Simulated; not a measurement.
# CoPb2TeO6 (R-3): electronic structure

Aim: bands, density of states, charges and moments of CoPb2TeO6 (R-3) at its relaxed cell.

Computed with an electronic-structure code (DFT PBE+U (U_eff = 3.3 eV on Co 3d), scalar-relativistic, plane waves, PAW, unless a step's input says otherwise).

**The experiment to reproduce.**

From “Structural and magnetic properties of the ordered perovskite Pb2CoTeO6”, 2010, arxiv:1011.6638, for a powder of CoPb2TeO6 at 295 K: lattice constant a 5.6782 ± 0.0001 Å; lattice constant c 13.8552 ± 0.0003 Å.

The runs below are set against these values where they give the same quantity.

## 1. The structure to begin with

It takes space group R-3 (No. 148, trigonal). The conventional cell has a = 5.787 Å, b = 5.787 Å, c = 13.888 Å, α = 90.00°, β = 90.00°, γ = 120.00°. Around Co (site symmetry -3) lie 6 O at 2.15 Å. Te (site symmetry -3) has 6 O at 1.97 Å as nearest neighbours. Around Pb (site symmetry 3) lie 9 O at 2.58 to 2.95 Å. O (site symmetry 1) is surrounded by 1 Te at 1.97 Å and 1 Co at 2.15 Å and 2 Pb at 2.58 to 2.79 Å and 4 O at 2.78 Å.

Structure file:

```
CELL_PARAMETERS angstrom
0.00000 3.34140 9.25872
-2.89373 -1.67070 9.25872
2.89373 -1.67070 9.25872
ATOMIC_POSITIONS crystal
Co 0.50000 0.50000 0.50000
Te 0.25000 0.25000 0.25000
Pb 0.12670 0.12670 0.12670
Pb 0.37330 0.37330 0.37330
O 0.60443 0.18912 0.07925
O 0.07925 0.60443 0.18912
O 0.18912 0.07925 0.60443
O 0.89557 0.31088 0.42075
O 0.42075 0.89557 0.31088
O 0.31088 0.42075 0.89557
Co 0.00000 0.00000 0.00000
Te 0.75000 0.75000 0.75000
Pb 0.62670 0.62670 0.62670
Pb 0.87330 0.87330 0.87330
O 0.10443 0.68912 0.57925
O 0.57925 0.10443 0.68912
O 0.68912 0.57925 0.10443
O 0.39557 0.81088 0.92075
O 0.92075 0.39557 0.81088
O 0.81088 0.92075 0.39557
```

The moments start at Co 2.85, -2.85 μB.

## 2. A single point with the electronic structure

The input, input.yaml:

```yaml
crystal:
  lattice:
    - [0.0, 3.3413958595, 9.2587164846]
    - [-2.8937336984, -1.6706979297, 9.2587164846]
    - [2.8937336984, -1.6706979297, 9.2587164846]
  atoms:
    - { symbol: Co, position: [0.5, -0.5, 0.5], spin: 2.85 }
    - { symbol: Te, position: [0.2499999997, 0.2499999997, 0.2499999997] }
    - { symbol: Pb, position: [0.1267022103, 0.1267022103, 0.1267022103] }
    - { symbol: Pb, position: [0.373297789, 0.373297789, 0.373297789] }
    - { symbol: O, position: [0.6044329705, 0.18912447, 0.0792479079] }
    - { symbol: O, position: [0.0792479079, 0.6044329705, 0.18912447] }
    - { symbol: O, position: [0.18912447, 0.0792479079, 0.6044329705] }
    - { symbol: O, position: [-0.1044329732, 0.3108755215, 0.4207521026] }
    - { symbol: O, position: [0.4207521026, -0.1044329732, 0.3108755215] }
    - { symbol: O, position: [0.3108755215, 0.4207521026, -0.1044329732] }
    - { symbol: Co, position: [1.0, 0.0, 1.0], spin: -2.85 }
    - { symbol: Te, position: [0.7500000003, 0.7500000003, 0.7500000003] }
    - { symbol: Pb, position: [0.626702211, 0.626702211, 0.626702211] }
    - { symbol: Pb, position: [0.8732977897, 0.8732977897, 0.8732977897] }
    - { symbol: O, position: [1.1044329732, 0.6891244785, 0.5792478974] }
    - { symbol: O, position: [0.5792478974, 1.1044329732, 0.6891244785] }
    - { symbol: O, position: [0.6891244785, 0.5792478974, 1.1044329732] }
    - { symbol: O, position: [0.3955670295, 0.81087553, 0.9207520921] }
    - { symbol: O, position: [0.9207520921, 0.3955670295, 0.81087553] }
    - { symbol: O, position: [0.81087553, 0.9207520921, 0.3955670295] }
basis:
  ecutwfc: 420
  ecutrho_ratio: 4
kpoints:
  mp_grid: { grid: [4, 4, 4] }
  band_path:
    path:
      - [[0.0, 0.0, 0.0], [1.0, 1.0, 1.0], [1.0, 0.75349531, 1.24650469]]
      - [[0.24650469, 0.0, 0.75349531], [0.5, 0.0, 0.5], [0.0, 0.0, 0.0], [0.0, -0.37674766, 0.37674766]]
      - [[0.62325234, 0.37674766, 1.0], [0.5, 0.5, 1.0], [0.0, 0.0, 0.0]]
    npoints: 10
hamiltonian:
  xc: pbe
  hubbard: { sites: [{ species: Co, l: d, u_eff: 3.3 }] }
scf:
  occupations: { method: gaussian, width: 0.05 }
  lower_state_search: "off"
  n_extra_bands: 58
output:
  forces: true
  stress: true
  eigenvalues: true
  populations: true
  hubbard: { sites: [{ species: Co, l: d }] }
  dos: { projected: true, de: 0.02, nscf_kmesh: { grid: [6, 6, 6] } }
  bader: false
magnetization:
  spin_polarized: true
checkpoint:
  read: start.run
  write: ck
  compress: false
  write_wavefunctions: false
  write_every: 100000
```

The run starts from a saved state of the same cell, the folder start.run.

Started as:

```console
dft run input.yaml --threads 8 --pin off --max-ram 22528MiB --backend cpu --events-out ev --progress --plain --runs-dir out
```

The program printed:

```text
[... 1 line left out ...]
Warning: RAYON_NUM_THREADS=8 ignored (pool sized by the plan → 8); use --threads N
basis.fft_grid_basis auto: the FFT boxes are laid along the combinations [[1, 0, -1], [0, 1, -1], [0, 0, 1]] of the cell's own vectors, 5.787, 5.787 and 9.843 Å long. The dense box has 40×40×72 points. Along the cell's own vectors, as sized, it would have 72×72×72, 3.24 times as many. Of the 6 symmetry operations that the crystal satisfies within crystal.symmetry.tolerance (time reversal apart; of a slab, those that keep its plane) the dense box along the cell's own vectors carries 6, and the one as laid loses 4 of those. basis.fft_grid_basis: typed keeps the cell's own vectors: state it where this run's energies or levels are differenced outside the engine with another run's, or held beside a run that keeps those vectors.
Co: projections on atomic orbitals take those of the free atom [Ne] 3s2 3p6 3d7 4s2, of charge +0.00 (hamiltonian.pseudopotentials.projection_atoms); the dataset's partial waves leave at most 1.4e-6 of an orbital's norm unspanned inside its sphere
Te: projections on atomic orbitals take those of the free atom [Kr] 4d10 5s2 5p4, of charge +0.00 (hamiltonian.pseudopotentials.projection_atoms); the dataset's partial waves leave at most 7.8e-6 of an orbital's norm unspanned inside its sphere
Pb: projections on atomic orbitals take those of the free atom [Xe 4f14] 5d10 6s2 6p2, of charge +0.00 (hamiltonian.pseudopotentials.projection_atoms); the dataset's partial waves leave at most 2.1e-5 of an orbital's norm unspanned inside its sphere
O: projections on atomic orbitals take those of the free atom [He] 2s2 2p4, of charge +0.00 (hamiltonian.pseudopotentials.projection_atoms); the dataset's partial waves leave at most 1.9e-8 of an orbital's norm unspanned inside its sphere
scf.n_extra_bands = 58 over 97 filled bands (N_el = 194.0): the run solves 155 bands
Engine: dft, aarch64-unknown-linux-gnu
Pseudopotentials: kind: paw
Pseudopotential: Co, paw, valence charge 17, recommended cutoff 420 eV (normal), Co.paw
Pseudopotential: Te, paw, valence charge 16, recommended cutoff 420 eV (normal), Te.paw
Pseudopotential: Pb, paw, valence charge 14, recommended cutoff 420 eV (normal), Pb.paw
Pseudopotential: O, paw, valence charge 6, recommended cutoff 420 eV (normal), O.paw
Functional definition: PBE
  parameter kappa = 0.804
  parameter beta = 0.06672455060314922
  exchange = pbe_x(kappa = kappa, mu = beta*pi^2/3)
  correlation = pbe_c(beta = beta)
Crystal: 20 atoms, lattice volume = 268.571 Å³
Basis set: ecut = 420 eV, 5245 PW (Γ), FFT grids on a1−a3, a2−a3, a3, exchange–correlation on 80×80×144 points (8 copies of the dense FFT grid, shifted against one another)
Bands: 155, of which v1, the nominal top of the filled ones, is band 97 counted from 1 (96 counted from 0)
Symmetry: 6 space group operations
Space group: R-3 (ITA 148), of the structure as read, at distance tolerance 6.5e-5 Å
Magnetic group: BNS 148.20 (UNI 1250), of the structure as read, at distance tolerance 6.5e-5 Å
k-points: 14 of 64
Non-local potential: Co, projectors of the file, l = 0: 3, l = 1: 2, l = 2: 3, l = 3: 1
Non-local potential: Te, projectors of the file, l = 0: 2, l = 1: 2, l = 2: 2, l = 3: 2
Non-local potential: Pb, projectors of the file, l = 0: 2, l = 1: 2, l = 2: 2, l = 3: 2
Non-local potential: O, projectors of the file, l = 0: 2, l = 1: 2, l = 2: 1
PAW form: soft (Blöchl's): semilocal exchange-correlation on the pseudo side does not see the compensation charge
PAW one-centre angular grid: Co, 590 points (default); XC on 64 Gauss nodes
PAW one-centre angular grid: Te, 590 points (default); XC on 64 Gauss nodes
PAW one-centre angular grid: Pb, 590 points (default); XC on 64 Gauss nodes
PAW one-centre angular grid: O, 110 points (default); XC on 64 Gauss nodes
Initial density: read from a saved state, or passed on in memory by an earlier SCF of this step, an earlier step, the calling program or the single point that the run made first
Stability of the state it starts from, as read at its close in the collinear treatment: not read negative (Ritz values of 1 − χ₀K, real part plus size of imaginary part, from 0.15 to 0.50, by its mixing steps under the symmetry group of the SCF that read it); its run was given moments
Starting moments: Σ|m| = 5.7 μB on 2 of 20 sites; this step starts from the density that it was given
Initial wavefunctions: pseudopotential atomic-orbital guess
Functional: x = pbe(κ = 0.804, μ = 0.2195149727645171), c = pbe(β = 0.06672455060314922)
the translation (0.5, 0.5, 0.5) carries every atom to within crystal.symmetry.tolerance of an atom of its element with the starting moment reversed, but both spin channels are solved: the run starts from a saved state that isn't shown to keep it, or this solve from the single point that its walk made first
iter 1 solved again at ethr=5.81e-8 eV; its pass at ethr=3.10e-3 eV (dr2=1.13e-4 eV) is discarded
SCF iter   1: F=—  HF=-78635.233464 eV  |F-HF|=—  |Δ(HF+E_count)|=         —  Δρ=3.24e-7 (↑3.23e-7 ↓3.24e-7)  dr2=7.83e-10  dr2_m=1.83e-11  M=0.000 μB ∫|m|=5.901 μB  β_m=0.30  ethr=5.81e-8  ⟨swp⟩=13.1  Hψ=37989  notcnv=0  defer=19
eigensolver tolerance schedule: the retry pair's looser diagonalisation over-reported the residual by 143935.15 of it (diagonalisation noise at an unbounded share of the residual, at the tolerance the schedule requests for it); recorded, not acted on — ethr = c·dr2/N_el stays at c = 1.0e-1
preconditioner: auto → Resta (q_TF=auto, 2.584 Å⁻¹)  ε∞=3.2  [insulator: Δε(μ)=1.846 eV  Ē_g=19.223 eV  σ=0.050 eV  W_gap=1.00  n_scr=84 (ndim 8)  ℏωp=28.5 eV  f_vac=0.000  D(μ)=0.00/eV (n_scr^D=0)  ε∞_Penn≈3.2]
spin=Collinear: Resta preconditioning applied to the charge; magnetization (m = ρ↑ − ρ↓) channel mixes plain (no charge-response kernel on spin).
SCF iter   2: F=—  HF=-78635.233755 eV  |F-HF|=—  |Δ(HF+E_count)|=   2.92e-4  Δρ=2.35e-7 (↑2.34e-7 ↓2.35e-7)  dr2=3.92e-10  dr2_m=5.65e-12  M=0.000 μB ∫|m|=5.901 μB  β_m=0.25  ethr=1.00e-12  ⟨swp⟩=13.9  Hψ=25135  notcnv=0
SCF iter   3: F=-78635.233755 eV  HF=-78635.233755 eV  |F-HF|=1.16e-10  |Δ(HF+E_count)|=  5.82e-11  Δρ=1.58e-7 (↑1.57e-7 ↓1.58e-7)  dr2=1.60e-10  dr2_m=4.86e-12  M=0.000 μB ∫|m|=5.901 μB  ethr=1.00e-12  ⟨swp⟩=1.0  Hψ=9368  notcnv=0
SCF 1 converged in 3 iterations: F = -78635.233755 eV  dr2 = 1.60e-10
NSCF: frozen V_eff on 73 k-points
the translation (0.5, 0.5, 0.5) carries every atom to within crystal.symmetry.tolerance of an atom of its element with the starting moment reversed, but both spin channels are solved: the SCF whose density it solves on was not solved under it
NSCF: frozen V_eff on 40 k-points
the translation (0.5, 0.5, 0.5) carries every atom to within crystal.symmetry.tolerance of an atom of its element with the starting moment reversed, but both spin channels are solved: the SCF whose density it solves on was not solved under it
SCF converged after 3 iterations
Magnetization: 0.0000 μB (97.0000 up, 97.0000 down)
Absolute magnetization: 5.9015 μB (∫|ρ↑−ρ↓|, with the PAW one-centre terms)
Spin contamination: 3.0010 ħ² per cell (⟨S²⟩ above its minimum at these occupations)
Per-site moments (μB) at R_I (Å): [(2.59507520658067, 0.8867582934203146), (-9.241425805886843e-10, 0.8107311133305938), (0.00025663394038625344, 1.0636660175126664), (-0.0002566335961018677, 1.0636660406446143), (-0.018302830050114027, 0.8107311133305938), (-0.018302830050114214, 0.8107311133305939), (-0.018302830050113753, 0.8107311133305939), (0.01830282815933393, 0.8107311186462887), (0.018302828159334025, 0.8107311186462888), (0.01830282815933366, 0.8107311186462883), (-2.595075206130451, 0.8867582957297303), (-9.241426675744076e-10, 0.8107311133305932), (-0.00025663359610175295, 1.0636660406446143), (0.00025663394038665866, 1.0636660175126664), (0.018302828159333925, 0.8107311186462882), (0.018302828159334, 0.8107311186462883), (0.018302828159333744, 0.8107311186462883), (-0.018302830050113864, 0.8107311133305932), (-0.0183028300501143, 0.8107311133305934), (-0.018302830050113964, 0.8107311133305934)]
Free energy (F): -78635.233755 eV
Harris-Foulkes:  -78635.233755 eV  (|F-HF|=1.16e-10)
Internal energy: -78635.233755 eV  (E = F + TS)
E sigma→0 (E₀):  -78635.233755 eV
Fermi energy:    10.907038 eV
--- Per-component energies (eV) ---
  E_band       = -1226.045334
  E_kinetic    = 4491.128181
  E_local      = -16972.592263  (includes V_loc(G=0)·N_el)
  E_nonlocal   = 2291.495091
  E_hartree    = 7375.583420
  E_xc         = -2329.383519
  E_vxc        = -2270.135890  (∫ρ·V_xc dr)
  E_hubbard    = 0.982220  (on-site DFT+U / exact-exchange correction)
  E_vhub       = -21.878352  (the Hubbard potential's part of the band-sum identity)
  E_paw        = -55872.920098  (= ΣΔE_a)
  E_vpaw       = -3495.258665  (= ΣTr[D̂ρ^β])
  E_aug_tail   = 0.028938  (compensation charges beyond the density's cutoff)
  E_ewald      = -17619.555725
  E_smearing   = -0.000000  (= −TS)
  E_closure    = -0.000000  (closes the sum)
  Σ components = -78635.233755   (vs F -78635.233755, Δ=0.00e0)
--- Forces (eV/Å), atoms counted from 1 ---
  atom   1  Co     0.00000000    -0.00000000    -0.00000000
  atom   2  Te    -0.00000000    -0.00000000    -0.00000033
  atom   3  Pb     0.00000000    -0.00000000    -0.00050625
  atom   4  Pb     0.00000000     0.00000000     0.00050630
  atom   5  O      0.00323166     0.00223061     0.00067686
  atom   6  O     -0.00354759     0.00168339     0.00067686
  atom   7  O      0.00031593    -0.00391400     0.00067686
  atom   8  O     -0.00323194    -0.00223030    -0.00067674
  atom   9  O      0.00354746    -0.00168379    -0.00067674
  atom  10  O     -0.00031552     0.00391409    -0.00067674
  atom  11  Co     0.00000000    -0.00000000     0.00000000
  atom  12  Te     0.00000000     0.00000000     0.00000033
  atom  13  Pb     0.00000000    -0.00000000    -0.00050630
  atom  14  Pb     0.00000000     0.00000000     0.00050625
  atom  15  O      0.00323194     0.00223030     0.00067674
  atom  16  O     -0.00354746     0.00168379     0.00067674
  atom  17  O      0.00031552    -0.00391409     0.00067674
  atom  18  O     -0.00323166    -0.00223061    -0.00067686
  atom  19  O      0.00354759    -0.00168339    -0.00067686
  atom  20  O     -0.00031593     0.00391400    -0.00067686
  max |Σ_I F_I| component: 6.94e-18 eV/Å
--- Stress (GPa, compression-positive) ---
       -0.019109       0.000002      -0.000000
       -0.000002      -0.019109       0.000000
       -0.000000       0.000000       0.015499
  P = ⅓ Tr σ = -0.0076 GPa (-0.076 kbar)
--- Band table (eV; the first three rows and the last of 28) ---
[... 4 lines left out ...]
Occupation matrices written to <dir>
--- Löwdin populations: 20 sites ---
  site symbol       q [e]    m [muB]
     0     Co     15.6735     2.7046
     1     Te     13.3842    -0.0000
     2     Pb     13.0940     0.0007
     3     Pb     13.0940    -0.0007
     4      O      6.8684    -0.0265
     5      O      6.8684    -0.0265
     6      O      6.8684    -0.0265
     7      O      6.8684     0.0265
     8      O      6.8684     0.0265
     9      O      6.8684     0.0265
    10     Co     15.6735    -2.7046
    11     Te     13.3842    -0.0000
    12     Pb     13.0940    -0.0007
    13     Pb     13.0940     0.0007
    14      O      6.8684     0.0265
    15      O      6.8684     0.0265
    16      O      6.8684     0.0265
    17      O      6.8684    -0.0265
    18      O      6.8684    -0.0265
    19      O      6.8684    -0.0265
  spilling = 0.005604 (of n_electrons = 194.000000)
--- Occupation matrices: 2 shells (run DFT+U table (all-electron-ortho-atomic); ε = 5.32e-4) ---
  Co0 d_3D: site group C3i (-3)
  Co0 d_3D up     Tr n = 4.9654  λ = 0.986 0.986 0.998 0.998 0.998  [2× xz 0.32 (Eg 0.97) Eg(1.00) | 3× z2 0.33 (T2g 0.98) Eg(0.67)]
  Co0 d_3D dn     Tr n = 2.2597  λ = 0.051 0.112 0.112 0.992 0.992  [z2 1.00 (T2g 1.00) Ag(1.00) | 2× x2-y2 0.29 (Eg 0.93) Eg(1.00) | 2× xz 0.29 (T2g 0.93) Eg(1.00)]
  Co10 d_3D: site group C3i (-3)
  Co10 d_3D up     Tr n = 2.2597  λ = 0.051 0.112 0.112 0.992 0.992  [z2 1.00 (T2g 1.00) Ag(1.00) | 2× x2-y2 0.29 (Eg 0.93) Eg(1.00) | 2× xz 0.29 (T2g 0.93) Eg(1.00)]
  Co10 d_3D dn     Tr n = 4.9654  λ = 0.986 0.986 0.998 0.998 0.998  [2× xz 0.32 (Eg 0.97) Eg(1.00) | 3× z2 0.33 (T2g 0.98) Eg(0.67)]
  Tr n, λ and their labels are of the run-group-symmetrised matrices; stabiliser: 12 of 24 elements of G0×{1,Θ} (closed), max defect 5.6e-8 at τ = 1.1e-4
```

Run time: 85 s. Hardware: 8 threads of Arm Neoverse V1, shared host; peak memory 4.9 GiB.

Read off: volume 13.429 Å³/atom, pressure -0.01 GPa, gap on the mesh 1.85 eV, moments in the atoms' spheres Co 2.60, -2.60 μB.

Levels next to the Fermi level at the named points, in eV from the valence-band top:

```
point             filled           empty
  Γ ↑  -0.46 -0.21 -0.11  1.84 2.59 3.26
  T ↑  -0.46 -0.21 -0.11  1.84 2.59 3.26
 H2 ↑  -0.31 -0.16 -0.09  2.62 2.67 2.76
 H0 ↑  -0.31 -0.16 -0.09  2.62 2.67 2.76
  L ↑  -0.29 -0.20 -0.13  2.46 2.74 2.96
 S0 ↑  -0.33 -0.15 -0.10  2.58 2.74 2.77
 S2 ↑  -0.33 -0.15 -0.10  2.58 2.74 2.77
  F ↑  -0.29 -0.20 -0.13  2.46 2.74 2.96
  Γ ↓  -0.46 -0.21 -0.11  1.84 2.59 3.26
  T ↓  -0.46 -0.21 -0.11  1.84 2.59 3.26
 H2 ↓  -0.31 -0.16 -0.09  2.62 2.67 2.76
 H0 ↓  -0.31 -0.16 -0.09  2.62 2.67 2.76
  L ↓  -0.29 -0.20 -0.13  2.46 2.74 2.96
 S0 ↓  -0.33 -0.15 -0.10  2.58 2.74 2.77
 S2 ↓  -0.33 -0.15 -0.10  2.58 2.74 2.77
  F ↓  -0.29 -0.20 -0.13  2.46 2.74 2.96
```

Highest filled and lowest empty level along the path:

```
distance (1/Å)  highest filled (eV)  lowest empty (eV)
          0.00                -0.11               1.84
          0.20                -0.30               2.10
          0.41                -0.38               2.29
          0.61                -0.14               1.87
          0.79                -0.10               1.88
          0.95                -0.05               2.12
          1.11                -0.03               2.49
          1.21                -0.09               2.62
          1.38                -0.12               2.65
          1.54                -0.09               2.55
          1.71                -0.12               2.46
          1.90                -0.05               2.52
          2.10                -0.01               2.29
          2.30                -0.10               1.91
          2.51                -0.10               1.86
          2.76                -0.03               2.25
          3.00                -0.11               2.62
          3.25                -0.10               2.58
          3.30                -0.09               2.54
          3.38                -0.10               2.49
          3.46                -0.12               2.46
          3.59                -0.12               2.43
          3.83                -0.09               2.36
          4.06                -0.12               2.08
          4.29                -0.11               1.84
```

Counts of states by energy window, in eV from the valence-band top:

```
from  to     up   down   O 2p  Co 3d  Pb 6p  Pb 6s  Te 5s
  -7  -6   3.69   3.69   2.32   0.21   0.09   3.97   0.02
  -6  -5   5.62   5.62   6.66   1.17   0.22   0.56   0.02
  -5  -4   2.95   2.95   2.21   2.93   0.37   0.09   0.01
  -4  -3   6.13   6.13   7.02   3.31   1.13   0.17   0.02
  -3  -2   6.30   6.30   8.94   2.13   0.93   0.16   0.01
  -2  -1  10.52  10.52  17.03   2.28   0.66   0.43   0.03
  -1   0   9.06   9.06  13.95   2.23   0.25   1.29   0.02
   0   1   0.02   0.02   0.03   0.00   0.00   0.01   0.00
   1   2   0.01   0.01   0.01   0.00   0.00   0.00   0.01
   2   3   2.72   2.72   1.29   2.81   0.15   0.03   0.70
   3   4   2.18   2.18   0.72   1.93   1.06   0.03   0.18
   4   5   3.42   3.42   1.41   0.56   3.59   0.07   0.43
```

The projection uses the shells of the potentials' files: it has no valence p orbitals on Co, so such weight is missing from the shares.

The shells' filling, with natural orbitals sorted by occupation:

```
          shell  channel  electrons  over 0.8  0.2 to 0.8  under 0.2
 Co 3d (atom 1)       up       4.97         5           0          0
 Co 3d (atom 1)     down       2.26         2           0          3
Co 3d (atom 11)       up       2.26         2           0          3
Co 3d (atom 11)     down       4.97         5           0          0
```

Spin moments on the atoms, as numbers (put along z; the direction is arbitrary without spin–orbit coupling):

```
atom  x (μB)  y (μB)  z (μB)
 Co1    0.00    0.00    2.60
Co11    0.00    0.00   -2.60
```

## 3. What came out

| quantity | value |
| --- | --- |
| pressure | -0.01 GPa |
| gap | 1.84 eV on the path, indirect |
| spin moments in spheres | Co 2.60, -2.60 μB |

**Reading.** Only this one magnetic order is considered here. The gap on the path is indirect, 1.84 eV, with the valence top between L and Γ and the conduction bottom at Γ; the top 0.3 eV of the valence band is led by O 2p (73 % of the projected weight), the lowest 0.5 eV of the conduction band by O 2p (38 % of the projected weight, then Te 5s with 24 %). Measured lattice constant a of CoPb2TeO6: 5.6782 Å (295 K; powder; “Structural and magnetic properties of the ordered perovskite Pb2CoTeO6”, 2010, arxiv:1011.6638). This calculation gives 5.787 Å (+1.9 %). The calculation is for 0 K without zero-point motion. Against the measured lattice constant c of CoPb2TeO6, 13.8552 Å (295 K; powder; “Structural and magnetic properties of the ordered perovskite Pb2CoTeO6”, 2010, arxiv:1011.6638), the calculated 13.888 Å is off by +0.2 %. With a Hubbard U or exact exchange the result depends on the state in which the open shell ends, and a lower one can't be excluded. Spin–orbit coupling is left out, though the cell holds Pb; in elements this heavy it can shift levels and gaps by tenths of an eV.
